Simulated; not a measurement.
# TiZn: energy against the total moment, part 3 of 4

Aim: map the energy of TiZn against its total spin moment, held by a constraint, beside free and non-magnetic runs and runs in a field. Methods of the runs shown: PAW.

DFT PBE; a Materials Project cell.

## (8) Total moment held at 0.9 μB, PAW

The input, input.yaml:

```yaml
crystal:
  lattice:
    - [3.12374757, 0.0, 0.0]
    - [0.0, 3.12374757, 0.0]
    - [0.0, 0.0, 3.12374757]
  atoms:
    - { symbol: Ti, position: [0.5, 0.5, 0.5], spin: 0.9 }
    - { symbol: Zn, position: [0.0, 0.0, 0.0] }
magnetization:
  spin_polarized: true
  initial_magnetization: 0.9
  spin_locking: { lock_magnetization: hard }
kpoints:
  mp_grid: { grid: [12, 12, 12] }
scf:
  occupations: { method: fermi_dirac, width: 0.05 }
  lower_state_search: "off"
hamiltonian:
  xc: pbe
  pseudopotentials: { kind: paw }
output:
  forces: true
  stress: true
  eigenvalues: true
  write_density: true
  write_potential: true
  elf: true
  volumetric_format: npy
```

Run with:

```bash
$ dft run input.yaml --threads 1 --pin off --max-ram 3072MiB --backend cpu --events-out ev --progress --plain --runs-dir out
```

The log of the run:

```text
Warning: output.stress: scf.convergence.dr2_threshold = 1e-7 eV (the SCF's general default) is looser than the 2e-10 eV advised for a printed stress (1e-10 eV for each atom of the cell: 2). What an SCF threshold leaves in a stress goes as its square root, and in the free energy as the threshold itself, and one threshold admits the most on a small cell: of the crystals measured, under no hybrid functional and no lock of the moments, on runs that ended without the residual-converged pass, on stresses that held no estimate of that error, the worst erred by over 100 MPa in a component at 1e-7 eV an atom and by under 5 at 1e-10. Set scf.convergence.dr2_threshold to 2e-10 eV or tighter. The threshold is an SCF's pass mark: one that does not reach it within its budget of iterations ends unconverged, or closes short of it on a stop that the run arms, and scf.convergence.dr2_threshold's page says what that costs each kind of run
Engine: dft
Pseudopotentials: kind: paw
Pseudopotential: Ti, paw, valence charge 12, recommended cutoff 420 eV (normal)
Pseudopotential: Zn, paw, valence charge 12, recommended cutoff 420 eV (normal)
Functional definition: PBE
  parameter kappa = 0.804
  parameter beta = 0.06672455060314922
  exchange = pbe_x(kappa = kappa, mu = beta*pi^2/3)
  correlation = pbe_c(beta = beta)
Crystal: 2 atoms, lattice volume = 30.481 Å³
Basis set: ecut = 420 eV, 619 PW (Γ), exchange–correlation on 48×48×48 points (8 copies of the dense FFT grid, shifted against one another)
Bands: 17, of which v1, the nominal top of the filled ones, is band 12 counted from 1 (11 counted from 0)
Symmetry: 48 space group operations
Space group: Pm-3m (ITA 221), of the structure as read, at distance tolerance 3.1e-5 Å
Magnetic group: BNS 221.92 (UNI 1594), of the structure as read, at distance tolerance 3.1e-5 Å
k-points: 84 of 1728
Non-local potential: Ti, projectors of the file, l = 0: 3, l = 1: 2, l = 2: 3, l = 3: 1
Non-local potential: Zn, projectors of the file, l = 0: 2, l = 1: 2, l = 2: 3, l = 3: 1
PAW form: soft (Blöchl's): semilocal exchange-correlation on the pseudo side does not see the compensation charge
PAW one-centre angular grid: Ti, 590 points (default); XC on 64 Gauss nodes
PAW one-centre angular grid: Zn, 590 points (default); XC on 64 Gauss nodes
Initial density: superposition of atomic densities (chi_scale 0.1, normalization cell)
Starting moments: Σ|m| = 0.9 μB on 1 of 2 sites
Initial wavefunctions: pseudopotential atomic-orbital guess
Functional: x = pbe(κ = 0.804, μ = 0.2195149727645171), c = pbe(β = 0.06672455060314922)
SCF iter   1: F=—  HF=-5819.377517 eV  |F-HF|=—  |Δ(HF+E_count)|=         —  Δρ=4.69e-2 (↑4.69e-2 ↓4.55e-2)  dr2=1.80e0  dr2_m=7.81e-2  M=0.900 μB ∫|m|=0.900 μB  β_m=0.30  ethr=3.10e-3  ⟨swp⟩=5.5  Hψ=12518  notcnv=0
preconditioner: auto → none  [metal: Δε(μ)=0.009 eV  Ē_g=7.076 eV  σ=0.050 eV  W_gap=0.04  n_scr=6 (ndim 8)  ℏωp=26.9 eV  f_vac=0.000  D(μ)=3.09/eV (n_scr^D=32)  sad-step TF]
SCF iter   2: F=—  HF=-5819.054007 eV  |F-HF|=—  |Δ(HF+E_count)|=   3.24e-1  Δρ=2.39e-2 (↑2.39e-2 ↓1.60e-2)  dr2=3.34e-1  dr2_m=4.25e-2  M=0.900 μB ∫|m|=0.900 μB  β_m=0.36  ethr=3.10e-3  ⟨swp⟩=2.0  Hψ=6306  notcnv=0  defer=37
SCF iter   3: F=—  HF=-5818.966601 eV  |F-HF|=—  |Δ(HF+E_count)|=   8.74e-2  Δρ=1.06e-2 (↑1.06e-2 ↓9.92e-3)  dr2=8.48e-2  dr2_m=1.32e-2  M=0.900 μB ∫|m|=0.902 μB  β_m=0.49  ethr=1.39e-3  ⟨swp⟩=2.0  Hψ=4979  notcnv=0  defer=38
SCF iter   4: F=—  HF=-5818.954061 eV  |F-HF|=—  |Δ(HF+E_count)|=   1.25e-2  Δρ=7.44e-3 (↑7.44e-3 ↓4.21e-3)  dr2=3.80e-2  dr2_m=2.30e-3  M=0.900 μB ∫|m|=0.906 μB  β_m=0.41  ethr=3.53e-4  ⟨swp⟩=2.2  Hψ=5005  notcnv=0  defer=38
SCF iter   5: F=—  HF=-5818.949218 eV  |F-HF|=—  |Δ(HF+E_count)|=   4.84e-3  Δρ=2.45e-3 (↑2.45e-3 ↓2.30e-3)  dr2=1.43e-3  dr2_m=6.57e-4  M=0.900 μB ∫|m|=0.907 μB  β_m=0.71  ethr=1.58e-4  ⟨swp⟩=2.4  Hψ=5517  notcnv=0  defer=38
SCF iter   6: F=—  HF=-5818.952715 eV  |F-HF|=—  |Δ(HF+E_count)|=   3.50e-3  Δρ=4.38e-4 (↑4.17e-4 ↓4.38e-4)  dr2=7.91e-5  dr2_m=2.18e-5  M=0.900 μB ∫|m|=0.911 μB  β_m=0.77  ethr=5.97e-6  ⟨swp⟩=2.0  Hψ=5437  notcnv=0  defer=38
SCF iter   7: F=—  HF=-5818.952800 eV  |F-HF|=—  |Δ(HF+E_count)|=   8.49e-5  Δρ=2.16e-4 (↑1.56e-4 ↓2.16e-4)  dr2=1.31e-5  dr2_m=4.63e-6  M=0.900 μB ∫|m|=0.912 μB  β_m=0.89  ethr=3.30e-7  ⟨swp⟩=2.3  Hψ=4716  notcnv=0  defer=38
SCF iter   8: F=—  HF=-5818.952815 eV  |F-HF|=—  |Δ(HF+E_count)|=   1.55e-5  Δρ=2.91e-5 (↑2.91e-5 ↓2.75e-5)  dr2=4.95e-8  dr2_m=2.01e-7  M=0.900 μB ∫|m|=0.912 μB  β_m=0.94  ethr=4.17e-10  ⟨swp⟩=7.5  Hψ=19858  notcnv=0
iter 9 did not close the SCF: its close was put off for a magnetic moment that had not settled (scf_convergence_deferred on its scf_iter line)
SCF iter   9: F=-5818.952816 eV  HF=-5818.952816 eV  |F-HF|=5.01e-8  |Δ(HF+E_count)|=   5.72e-7  Δρ=1.07e-5 (↑1.07e-5 ↓7.43e-6)  dr2=5.71e-8  dr2_m=4.35e-9  M=0.900 μB ∫|m|=0.912 μB  β_m=0.92  ethr=2.06e-10  ⟨swp⟩=8.2  Hψ=17773  notcnv=0
SCF iter  10: F=-5818.952816 eV  HF=-5818.952816 eV  |F-HF|=1.18e-10  |Δ(HF+E_count)|=   1.35e-8  Δρ=9.17e-7 (↑3.68e-7 ↓9.17e-7)  dr2=2.67e-10  dr2_m=4.53e-11  M=0.900 μB ∫|m|=0.912 μB  ethr=2.06e-10  ⟨swp⟩=4.8  Hψ=15016  notcnv=0
SCF 1 converged in 10 iterations: F = -5818.952816 eV  dr2 = 2.67e-10
SCF converged after 10 iterations
Stability checked in part: among states of this total moment the steps that led to this state did not find it unstable. No probe was made; neither looks for a lower state of another moment (fixed_total_moment; see scf.lower_state_search)
Magnetization: 0.9000 μB (12.4500 up, 11.5500 down)
Absolute magnetization: 0.9137 μB (∫|ρ↑−ρ↓|, with the PAW one-centre terms)
Spin contamination: 0.0082 ħ² per cell (⟨S²⟩ above its minimum at these occupations)
Per-site moments (μB) at R_I (Å): [(0.6664887723589199, 1.1159134596348375), (0.017092614116632175, 1.1159134596348375)]
Free energy (F): -5818.952816 eV
Harris-Foulkes:  -5818.952816 eV  (|F-HF|=1.18e-10)
Internal energy: -5818.935660 eV  (E = F + TS)
E sigma→0 (E₀):  -5818.944238 eV
Entropy (-TS):   -0.017155 eV (-8.578 meV/atom)
Fermi energy:    13.156934 (↑ 13.337303, ↓ 12.976566) eV
--- Per-component energies (eV) ---
  E_band       = -84.036418
  E_kinetic    = 404.657937
  E_local      = -2264.254418  (includes V_loc(G=0)·N_el)
  E_nonlocal   = 615.552086
  E_hartree    = 946.528800
  E_xc         = -236.823702
  E_vxc        = -176.687613  (∫ρ·V_xc dr)
  E_paw        = -2868.866808  (= ΣΔE_a)
  E_vpaw       = -556.362802  (= ΣTr[D̂ρ^β])
  E_aug_tail   = -0.000203  (compensation charges beyond the density's cutoff)
  E_ewald      = -2415.729352
  E_smearing   = -0.017155  (= −TS)
  E_closure    = -0.000000  (closes the sum)
  Σ components = -5818.952816   (vs F -5818.952816, Δ=0.00e0)
--- Forces (eV/Å), atoms counted from 1 ---
  atom   1  Ti     0.00000000     0.00000000    -0.00000000
  atom   2  Zn    -0.00000000     0.00000000     0.00000000
  max |Σ_I F_I| component: 2.43e-30 eV/Å
--- Stress (GPa, compression-positive) ---
        4.563256       0.000000      -0.000000
        0.000000       4.563256       0.000000
        0.000000      -0.000000       4.563256
  P = ⅓ Tr σ = 4.5633 GPa (45.633 kbar)
--- Band table (eV; the first three rows and the last of 168) ---
  k-point 0 ↑: bands = ["-44.0819", "-20.2598", "-20.2598", "-20.2598", "4.4367", "5.6639", "5.6639", "6.1683", "6.1683", "6.1683", "12.1341", "12.1341", "15.1288", "15.1288", "15.1288", "19.3855", "19.3855"]
  k-point 1 ↑: bands = ["-44.0806", "-20.2732", "-20.2587", "-20.2587", "4.5559", "5.6755", "5.6892", "6.1616", "6.1616", "6.1718", "12.1308", "12.1400", "14.9660", "14.9660", "15.1273", "18.7487", "19.6666"]
  k-point 2 ↑: bands = ["-44.0773", "-20.3098", "-20.2558", "-20.2558", "4.9019", "5.7072", "5.7664", "6.1432", "6.1432", "6.1811", "12.0526", "12.1563", "14.5877", "14.5877", "15.1230", "17.5258", "20.4026"]
  k-point 83 ↓: bands = ["-43.3995", "-19.7719", "-19.7719", "-19.7719", "5.8694", "5.8694", "5.8694", "6.4451", "6.4451", "10.9181", "10.9181", "10.9181", "15.1294", "16.5863", "16.5863", "19.0637", "19.0637"]
```

Wall time 17 s (1 thread of Arm Neoverse N1, shared host); peak memory 0.41 GiB.

In short: total moment 0.90 μB; site moments Ti1 0.67, Zn2 0.02 μB; pressure 4.56 GPa; no gap.

Density in a lattice plane of the grid's cell (edges 3.12 and 3.12 Å, at 0.000 of the third edge), which holds Zn.

Values in e/Å³, 12 rows by 12 columns:
```
23.05 12.14  2.85  0.65  0.32  0.22  0.18  0.22  0.32  0.65  2.85 12.14
 4.62  2.85  1.10  0.45  0.26  0.20  0.18  0.20  0.26  0.45  1.10  2.85
 0.76  0.65  0.45  0.29  0.22  0.18  0.17  0.18  0.22  0.29  0.45  0.65
 0.35  0.32  0.26  0.22  0.19  0.17  0.17  0.17  0.19  0.22  0.26  0.32
 0.23  0.22  0.20  0.18  0.17  0.17  0.17  0.17  0.17  0.18  0.20  0.22
 0.17  0.18  0.18  0.17  0.17  0.17  0.17  0.17  0.17  0.17  0.18  0.18
 0.23  0.22  0.20  0.18  0.17  0.17  0.17  0.17  0.17  0.18  0.20  0.22
 0.35  0.32  0.26  0.22  0.19  0.17  0.17  0.17  0.19  0.22  0.26  0.32
 0.76  0.65  0.45  0.29  0.22  0.18  0.17  0.18  0.22  0.29  0.45  0.65
 4.62  2.85  1.10  0.45  0.26  0.20  0.18  0.20  0.26  0.45  1.10  2.85
23.05 12.14  2.85  0.65  0.32  0.22  0.18  0.22  0.32  0.65  2.85 12.14
45.47 23.05  4.62  0.76  0.35  0.23  0.17  0.23  0.35  0.76  4.62 23.05
```
Columns run along the first of these edges and rows up along the second, over one cell in 12 and 12 even steps from the bottom left corner. Atoms in the plane (fractional): Zn at (0.00, 0.00).

ELF in the same plane.

Ten even steps from '0' (0.00) to '9' (0.48):
```
000012445689998654421000
000023445689998654432000
001134456789998765443110
222344567899999876544322
344455578899999887555444
444556788888888888765544
555677888888888888877655
777888988877777888988877
999999988777777788999999
999999988777677788999999
999999988777777788999999
777888988877777888988877
555677888888888888877655
444556788888888888765544
344455578899999887555444
222344567899999876544322
001134456789998765443110
000023445689998654432000
000012445689998654421000
000012345679997654321000
```
Columns run along the first of these edges and rows up along the second, over one cell in 24 and 20 even steps from the bottom left corner. Atoms in the plane (fractional): Zn at (0.00, 0.00).

Both are smooth fields of the valence electrons: close to the nuclei they are not physical.

Spin density (up less down) in a lattice plane of the grid's cell (edges 3.12 and 3.12 Å, at 0.000 of the third edge), which holds Zn.

Values in e/Å³, 12 rows by 12 columns:
```
0.06 0.03 0.00 0.00 0.00 0.00 0.00 0.00 0.00 0.00 0.00 0.03
0.01 0.00 0.00 0.00 0.00 0.00 0.01 0.00 0.00 0.00 0.00 0.00
0.00 0.00 0.00 0.00 0.01 0.01 0.01 0.01 0.01 0.00 0.00 0.00
0.00 0.00 0.00 0.01 0.02 0.02 0.03 0.02 0.02 0.01 0.00 0.00
0.00 0.00 0.00 0.01 0.02 0.04 0.04 0.04 0.02 0.01 0.00 0.00
0.00 0.00 0.01 0.01 0.03 0.04 0.05 0.04 0.03 0.01 0.01 0.00
0.00 0.00 0.00 0.01 0.02 0.04 0.04 0.04 0.02 0.01 0.00 0.00
0.00 0.00 0.00 0.01 0.02 0.02 0.03 0.02 0.02 0.01 0.00 0.00
0.00 0.00 0.00 0.00 0.01 0.01 0.01 0.01 0.01 0.00 0.00 0.00
0.01 0.00 0.00 0.00 0.00 0.00 0.01 0.00 0.00 0.00 0.00 0.00
0.06 0.03 0.00 0.00 0.00 0.00 0.00 0.00 0.00 0.00 0.00 0.03
0.11 0.06 0.01 0.00 0.00 0.00 0.00 0.00 0.00 0.00 0.01 0.06
```
Columns run along the first of these edges and rows up along the second, over one cell in 12 and 12 even steps from the bottom left corner. Atoms in the plane (fractional): Zn at (0.00, 0.00).

The highest ELF values outside the cores: 0.48 on the Zn–Zn line, 1.6 Å from Zn.

## (9) Total moment held at 1.2 μB, PAW

The input, input.yaml:

```yaml
crystal:
  lattice:
    - [3.12374757, 0.0, 0.0]
    - [0.0, 3.12374757, 0.0]
    - [0.0, 0.0, 3.12374757]
  atoms:
    - { symbol: Ti, position: [0.5, 0.5, 0.5], spin: 1.2 }
    - { symbol: Zn, position: [0.0, 0.0, 0.0] }
magnetization:
  spin_polarized: true
  initial_magnetization: 1.2
  spin_locking: { lock_magnetization: hard }
kpoints:
  mp_grid: { grid: [12, 12, 12] }
scf:
  occupations: { method: fermi_dirac, width: 0.05 }
  lower_state_search: "off"
hamiltonian:
  xc: pbe
  pseudopotentials: { kind: paw }
output:
  forces: true
  stress: true
  eigenvalues: true
```

Run with:

```bash
$ dft run input.yaml --threads 1 --pin off --max-ram 3072MiB --backend cpu --events-out ev --progress --plain --runs-dir out
```

The log of the run:

```text
Warning: output.stress: scf.convergence.dr2_threshold = 1e-7 eV (the SCF's general default) is looser than the 2e-10 eV advised for a printed stress (1e-10 eV for each atom of the cell: 2). What an SCF threshold leaves in a stress goes as its square root, and in the free energy as the threshold itself, and one threshold admits the most on a small cell: of the crystals measured, under no hybrid functional and no lock of the moments, on runs that ended without the residual-converged pass, on stresses that held no estimate of that error, the worst erred by over 100 MPa in a component at 1e-7 eV an atom and by under 5 at 1e-10. Set scf.convergence.dr2_threshold to 2e-10 eV or tighter. The threshold is an SCF's pass mark: one that does not reach it within its budget of iterations ends unconverged, or closes short of it on a stop that the run arms, and scf.convergence.dr2_threshold's page says what that costs each kind of run
[... 9 set-up lines as earlier in the session ...]
Crystal: 2 atoms, lattice volume = 30.481 Å³
Basis set: ecut = 420 eV, 619 PW (Γ), exchange–correlation on 48×48×48 points (8 copies of the dense FFT grid, shifted against one another)
Bands: 17, of which v1, the nominal top of the filled ones, is band 12 counted from 1 (11 counted from 0)
[... 2 set-up lines as earlier in the session ...]
Magnetic group: BNS 221.92 (UNI 1594), of the structure as read, at distance tolerance 3.1e-5 Å
k-points: 84 of 1728
[... 6 set-up lines as earlier in the session ...]
Starting moments: Σ|m| = 1.2 μB on 1 of 2 sites
[... 2 set-up lines as earlier in the session ...]
SCF iter   1: F=—  HF=-5819.269974 eV  |F-HF|=—  |Δ(HF+E_count)|=         —  Δρ=4.89e-2 (↑4.84e-2 ↓4.89e-2)  dr2=1.83e0  dr2_m=1.37e-1  M=1.200 μB ∫|m|=1.200 μB  β_m=0.30  ethr=3.10e-3  ⟨swp⟩=5.5  Hψ=12548  notcnv=0
preconditioner: auto → none  [metal: Δε(μ)=0.023 eV  Ē_g=7.526 eV  σ=0.050 eV  W_gap=0.11  n_scr=6 (ndim 8)  ℏωp=26.9 eV  f_vac=0.000  D(μ)=2.04/eV (n_scr^D=18)  sad-step TF]
SCF iter   2: F=—  HF=-5818.963495 eV  |F-HF|=—  |Δ(HF+E_count)|=   3.06e-1  Δρ=2.63e-2 (↑2.63e-2 ↓1.83e-2)  dr2=3.20e-1  dr2_m=7.49e-2  M=1.200 μB ∫|m|=1.200 μB  β_m=0.37  ethr=3.10e-3  ⟨swp⟩=2.0  Hψ=6300  notcnv=0  defer=44
SCF iter   3: F=—  HF=-5818.893297 eV  |F-HF|=—  |Δ(HF+E_count)|=   7.02e-2  Δρ=1.20e-2 (↑1.20e-2 ↓1.16e-2)  dr2=8.52e-2  dr2_m=2.26e-2  M=1.200 μB ∫|m|=1.200 μB  β_m=0.50  ethr=1.33e-3  ⟨swp⟩=2.0  Hψ=4936  notcnv=0  defer=46
SCF iter   4: F=—  HF=-5818.886997 eV  |F-HF|=—  |Δ(HF+E_count)|=   6.30e-3  Δρ=7.43e-3 (↑7.43e-3 ↓3.49e-3)  dr2=3.11e-2  dr2_m=2.87e-3  M=1.200 μB ∫|m|=1.201 μB  β_m=0.43  ethr=3.55e-4  ⟨swp⟩=2.1  Hψ=4974  notcnv=0  defer=46
SCF iter   5: F=—  HF=-5818.883728 eV  |F-HF|=—  |Δ(HF+E_count)|=   3.27e-3  Δρ=2.41e-3 (↑2.31e-3 ↓2.41e-3)  dr2=1.34e-3  dr2_m=7.09e-4  M=1.200 μB ∫|m|=1.202 μB  β_m=0.71  ethr=1.29e-4  ⟨swp⟩=2.4  Hψ=5500  notcnv=0  defer=46
SCF iter   6: F=—  HF=-5818.887075 eV  |F-HF|=—  |Δ(HF+E_count)|=   3.35e-3  Δρ=3.88e-4 (↑3.88e-4 ↓3.37e-4)  dr2=5.33e-5  dr2_m=1.39e-5  M=1.200 μB ∫|m|=1.203 μB  β_m=0.77  ethr=5.56e-6  ⟨swp⟩=2.0  Hψ=5228  notcnv=0  defer=46
SCF iter   7: F=—  HF=-5818.887143 eV  |F-HF|=—  |Δ(HF+E_count)|=   6.81e-5  Δρ=1.73e-4 (↑1.25e-4 ↓1.73e-4)  dr2=1.03e-5  dr2_m=2.22e-6  M=1.200 μB ∫|m|=1.203 μB  β_m=0.88  ethr=2.22e-7  ⟨swp⟩=2.2  Hψ=4694  notcnv=0  defer=46
SCF iter   8: F=—  HF=-5818.887150 eV  |F-HF|=—  |Δ(HF+E_count)|=   7.16e-6  Δρ=2.40e-5 (↑1.93e-5 ↓2.40e-5)  dr2=4.40e-8  dr2_m=1.20e-7  M=1.200 μB ∫|m|=1.203 μB  β_m=0.94  ethr=4.17e-10  ⟨swp⟩=4.6  Hψ=13296  notcnv=0
iter 9 did not close the SCF: its close was put off for a magnetic moment that had not settled (scf_convergence_deferred on its scf_iter line)
SCF iter   9: F=-5818.887150 eV  HF=-5818.887150 eV  |F-HF|=2.09e-8  |Δ(HF+E_count)|=   4.05e-7  Δρ=7.12e-6 (↑7.12e-6 ↓4.93e-6)  dr2=2.52e-8  dr2_m=1.54e-9  M=1.200 μB ∫|m|=1.203 μB  β_m=0.92  ethr=1.83e-10  ⟨swp⟩=5.0  Hψ=12040  notcnv=0
SCF iter  10: F=-5818.887150 eV  HF=-5818.887150 eV  |F-HF|=6.36e-9  |Δ(HF+E_count)|=   3.63e-9  Δρ=2.60e-6 (↑1.97e-6 ↓2.60e-6)  dr2=3.60e-9  dr2_m=7.59e-11  M=1.200 μB ∫|m|=1.203 μB  ethr=1.05e-10  ⟨swp⟩=2.0  Hψ=9392  notcnv=0
SCF 1 converged in 10 iterations: F = -5818.887150 eV  dr2 = 3.60e-9
SCF converged after 10 iterations
Stability checked in part: among states of this total moment the steps that led to this state did not find it unstable. No probe was made; neither looks for a lower state of another moment (fixed_total_moment; see scf.lower_state_search)
Magnetization: 1.2000 μB (12.6000 up, 11.4000 down)
Absolute magnetization: 1.2049 μB (∫|ρ↑−ρ↓|, with the PAW one-centre terms)
Spin contamination: 0.0073 ħ² per cell (⟨S²⟩ above its minimum at these occupations)
Per-site moments (μB) at R_I (Å): [(0.8653268138390054, 1.1159134596348375), (0.03686968881630673, 1.1159134596348375)]
Free energy (F): -5818.887150 eV
Harris-Foulkes:  -5818.887150 eV  (|F-HF|=6.36e-9)
Internal energy: -5818.873647 eV  (E = F + TS)
E sigma→0 (E₀):  -5818.880399 eV
Entropy (-TS):   -0.013503 eV (-6.751 meV/atom)
Fermi energy:    13.202927 (↑ 13.474228, ↓ 12.931625) eV
--- Per-component energies (eV) ---
  E_band       = -83.425886
  E_kinetic    = 405.012115
  E_local      = -2265.132462  (includes V_loc(G=0)·N_el)
  E_nonlocal   = 615.713561
  E_hartree    = 947.124034
  E_xc         = -236.909607
  E_vxc        = -176.797763  (∫ρ·V_xc dr)
  E_paw        = -2868.951732  (= ΣΔE_a)
  E_vpaw       = -556.472478  (= ΣTr[D̂ρ^β])
  E_aug_tail   = -0.000203  (compensation charges beyond the density's cutoff)
  E_ewald      = -2415.729352
  E_smearing   = -0.013503  (= −TS)
  E_closure    = 0.000000  (closes the sum)
  Σ components = -5818.887150   (vs F -5818.887150, Δ=0.00e0)
--- Forces (eV/Å), atoms counted from 1 ---
  atom   1  Ti     0.00000000     0.00000000    -0.00000000
  atom   2  Zn    -0.00000000     0.00000000     0.00000000
  max |Σ_I F_I| component: 4.88e-29 eV/Å
--- Stress (GPa, compression-positive) ---
        5.332779      -0.000000       0.000000
        0.000000       5.332779       0.000000
       -0.000000       0.000000       5.332779
  P = ⅓ Tr σ = 5.3328 GPa (53.328 kbar)
--- Band table (eV; the first three rows and the last of 168) ---
  k-point 0 ↑: bands = ["-44.0787", "-20.2628", "-20.2628", "-20.2628", "4.3903", "5.6316", "5.6316", "6.1421", "6.1421", "6.1421", "12.0865", "12.0865", "15.1154", "15.1154", "15.1154", "19.3428", "19.3428"]
  k-point 1 ↑: bands = ["-44.0775", "-20.2763", "-20.2617", "-20.2617", "4.5096", "5.6432", "5.6569", "6.1353", "6.1353", "6.1455", "12.0832", "12.0923", "14.9510", "14.9510", "15.1139", "18.7074", "19.6255"]
  k-point 2 ↑: bands = ["-44.0741", "-20.3131", "-20.2587", "-20.2587", "4.8561", "5.6752", "5.7339", "6.1169", "6.1169", "6.1549", "12.0050", "12.1084", "14.5696", "14.5696", "15.1096", "17.4873", "20.3644"]
  k-point 83 ↓: bands = ["-43.2080", "-19.5858", "-19.5858", "-19.5858", "5.8543", "5.8543", "5.8543", "6.4266", "6.4266", "11.0020", "11.0020", "11.0020", "15.1286", "16.7872", "16.7872", "19.1744", "19.1744"]
```

Wall time 13 s (1 thread of Arm Neoverse N1, shared host); peak memory 0.4 GiB.

Result: total moment 1.20 μB; site moments Ti1 0.87, Zn2 0.04 μB; pressure 5.33 GPa; no gap.

(Part 3 of 4 ends here.)
